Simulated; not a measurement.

The task, for HfH2: get the zone-centre modes and read the electric field gradients at the nuclei.

Computed with an electronic-structure code (DFT PBEsol, scalar-relativistic, plane waves, PAW, unless a step's input says otherwise).

## (1) The system as given

The structure is tetragonal, space group I4/mmm (No. 139). Conventional cell: a = 3.456 Å, b = 3.456 Å, c = 4.265 Å, α = 90.00°, β = 90.00°, γ = 90.00°. Hf (site symmetry 4/mmm) has 8 H at 2.03 Å as nearest neighbours. H (site symmetry -4m2) is surrounded by 4 Hf at 2.03 Å.

As a file:

```xyz
3
Lattice="-1.7279 1.7279 2.1326 1.7279 -1.7279 2.1326 1.7279 1.7279 -2.1326" Properties=species:S:1:pos:R:3 pbc="T T T"
Hf    0.0000    0.0000    0.0000
H     0.0000    1.7279    1.0663
H     1.7279    0.0000    1.0663
```

It is the result of an earlier relaxation at this level (volume 8.49 Å³/atom; gap on the mesh: none (metal)).

## (2) Zone-centre modes

input.yaml

```yaml
crystal:
  lattice:
    - [-1.7279355505, 1.7279355505, 2.1325904883]
    - [1.7279355505, -1.7279355505, 2.1325904883]
    - [1.7279355505, 1.7279355505, -2.1325904883]
  atoms:
    - { symbol: Hf, position: [0.0, 0.0, 0.0] }
    - { symbol: H, position: [0.75, 0.25, 0.5] }
    - { symbol: H, position: [0.25, 0.75, 0.5] }
basis:
  ecutwfc: 420
kpoints:
  mp_grid: { grid: [16, 16, 16] }
hamiltonian:
  xc: pbesol
scf:
  occupations: { method: fermi_dirac, width: 0.15 }
output:
  eigenvalues: true
phonons:
  method: dfpt
  eigenvectors: true
```

Command:

```sh
dft run input.yaml --threads 1 --pin off --max-ram 2560MiB --backend cpu --events-out ev --progress --plain --runs-dir out
```

Standard output, shortened:

```text
Warning: RAYON_NUM_THREADS=1 ignored (pool sized by the plan → 1); use --threads N
zone centre: on kpoints.mp_grid the ground state, and the responses unless they are solved on pairs of k-points, stand on 621 of the mesh's 4096 k-points, reduced under 4 symmetry operations, with k and −k counted as one. Each operation leaves every solved displacement unchanged or reverses it
[...]
Pseudopotentials: kind: paw
Pseudopotential: Hf, paw, valence charge 26, recommended cutoff 420 eV (normal), Hf.paw
Pseudopotential: H, paw, valence charge 1, recommended cutoff 420 eV (normal), H.paw
Functional definition: PBEsol
[...]
Crystal: 3 atoms, lattice volume = 25.470 Å³
Basis set: ecut = 420 eV, 487 PW (Γ), exchange–correlation on 48×48×48 points (8 copies of the dense FFT grid, shifted against one another)
Bands: 18, of which v1, the nominal top of the filled ones, is band 14 counted from 1 (13 counted from 0)
Symmetry: 16 space group operations
k-points: 621 of 4096 (irreducible under 4 space group operations, time reversal used)
[...]
SCF iter   1: F=—  HF=-15631.010480 eV  |F-HF|=—  |Δ(HF+E_count)|=         —  Δρ=7.45e-3  dr2=8.18e-3  ethr=1.77e-3  ⟨swp⟩=4.5  Hψ=45402  notcnv=0
[...]
SCF iter  10: F=-15631.008040 eV  HF=-15631.008040 eV  |F-HF|=1.82e-12  |Δ(HF+E_count)|=  9.09e-12  Δρ=4.40e-8  dr2=5.02e-13  ethr=1.00e-12  ⟨swp⟩=5.5  Hψ=50787  notcnv=0
[...]
SCF converged after 10 iterations
Free energy (F): -15631.008040 eV
[...]
E sigma→0 (E₀):  -15630.985650 eV
Entropy (-TS):   -0.044781 eV (-14.927 meV/atom)
Fermi energy:    18.824997 eV
[...]
--- Band table (eV; the first three rows and the last of 621) ---
  k-point 0: bands = ["-43.5124", "-11.9856", "-11.9856", "-11.9283", "6.4169", "6.5339", "6.5339", "6.5455", "6.5706", "6.5706", "6.6017", "7.3779", "17.7882", "18.3189", "18.3189", "19.2298", "20.6286", "22.1285"]
[...]
--- Phonons (Γ-DFPT): 4 representative perturbations + reference, on 621 of 4096 k-points (Σ response iterations 12) ---
  k mesh reduced under 4 symmetry operations, with k and −k counted as one. Each operation leaves every solved displacement unchanged or reverses it
  ASR residual: 7.464e-4 → 0.000e0 eV/Å²; symmetrization residual: 1.379e-7 eV/Å²
  ASR residual per site (eV/Å²): 7.46e-4 3.59e-6 3.59e-6
  Γ frequencies (cm⁻¹): 0.00 0.00 0.00 1080.66 1080.66 1147.13 1254.09 1254.09 1364.13
  non-analytic LO–TO correction: not included (Born effective charges unavailable; polar crystals: no LO–TO splitting at Γ)
```

Run time: 2.4 min. Hardware: 1 thread of Arm Neoverse V1, shared host; peak memory 1.1 GiB.

The optical modes at Γ, the three translations left out (i: imaginary):

```csv
cm⁻¹,meV,modes
1081,134.0,2
1147,142.2,1
1254,155.5,2
1364,169.1,1
```

Displacements in the lowest optical mode (1081 cm⁻¹), eigenvector over the root of the mass, scaled so that the longest move is 1. It is one member of a degenerate level, so its direction within the level is arbitrary.

```csv
atom,x,y,z
Hf1,0.00,0.01,0.00
H2,0.00,-1.00,0.00
H3,0.00,-1.00,0.00
```

Displacements in the highest mode (1364 cm⁻¹), eigenvector over the root of the mass, scaled so that the longest move is 1.

```csv
atom,x,y,z
Hf1,0.00,0.00,0.00
H2,0.00,0.00,-1.00
H3,0.00,0.00,1.00
```

## (3) Field gradients

Edit input.yaml of step 2 so:

```diff
@@ -18,5 +18,11 @@
 output:
+  forces: true
+  stress: true
   eigenvalues: true
-phonons:
-  method: dfpt
-  eigenvectors: true
+  efg: {}
+checkpoint:
+  read: start.run
+  write: ck
+  compress: false
+  write_wavefunctions: false
+  write_every: 100000
```

Command:

```sh
dft run input.yaml --threads 1 --pin off --max-ram 2560MiB --backend cpu --events-out ev --progress --plain --runs-dir out
```

Standard output, shortened:

```text
Warning: RAYON_NUM_THREADS=1 ignored (pool sized by the plan → 1); use --threads N
Hf: output.efg is read without spin–orbit coupling, which moves field gradients at and beside such atoms by some per cent and up to a factor of two; PAW files take it under magnetization.noncollinear and magnetization.spin_orbit
[...]
[... 4 set-up lines as earlier in the session ...]
[...]
Crystal: 3 atoms, lattice volume = 25.470 Å³
Basis set: ecut = 420 eV, 487 PW (Γ), exchange–correlation on 48×48×48 points (8 copies of the dense FFT grid, shifted against one another)
Bands: 18, of which v1, the nominal top of the filled ones, is band 14 counted from 1 (13 counted from 0)
[... 1 set-up line as earlier in the session ...]
[...]
  atom   3  H     -0.00000000     0.00000000     0.00000000
[...]
--- Stress (GPa, compression-positive) ---
       -0.003556      -0.000000       0.000000
       -0.000000      -0.003556       0.000000
        0.000000      -0.000000       0.006833
  P = ⅓ Tr σ = -0.0001 GPa (-0.001 kbar)
--- PAW observables at the nuclei: V_zz in 10²¹ V/m², potentials from the cell's mean, atoms counted from 1 ---
  atom   1  Hf V_zz =    -3.505701   η = 0.0000   by run symmetry: allowed
            electrostatic potential = -14182.012113 V   contact ρ = none
  atom   2  H  V_zz =    -0.040398   η = 0.0000   by run symmetry: allowed
            electrostatic potential = -51.632068 V   contact ρ = none
  atom   3  H  V_zz =    -0.040398   η = 0.0000   by run symmetry: allowed
            electrostatic potential = -51.632068 V   contact ρ = none
--- Band table (eV; the first three rows and the last of 349) ---
  k-point 0: bands = ["-43.5124", "-11.9856", "-11.9856", "-11.9283", "6.4169", "6.5339", "6.5339", "6.5455", "6.5706", "6.5706", "6.6017", "7.3779", "17.7882", "18.3189", "18.3189", "19.2298", "20.6286", "22.1285"]
[...]
```

It took 8 s on 1 thread of Arm Neoverse V1, shared host; peak memory 0.46 GiB.

Field gradients at the distinct sites:

```csv
atom,V_zz (10²¹ V/m²),η
Hf1,-3.51,0.00
H2,-0.040,0.00
```

## (4) Summary of results

```
             quantity                  value
   optical modes at Γ      1081 to 1364 cm⁻¹
largest V_zz, in size  3.51 ×10²¹ V/m² at Hf
```

**Reading.** No zone-centre mode is imaginary. That tests stability at Γ alone. The largest field gradient is at Hf1 (-3.51 ×10²¹ V/m²); where the nucleus has a quadrupole moment, the product sets the coupling seen in NMR or NQR. η is zero at all sites: each lies on an axis of threefold or higher symmetry, or has no gradient. Spin-orbit coupling is left out, which matters for gradients at heavy nuclei. The runs treat Hf without spin-orbit coupling. For a metal these values are sensitive to the k mesh.
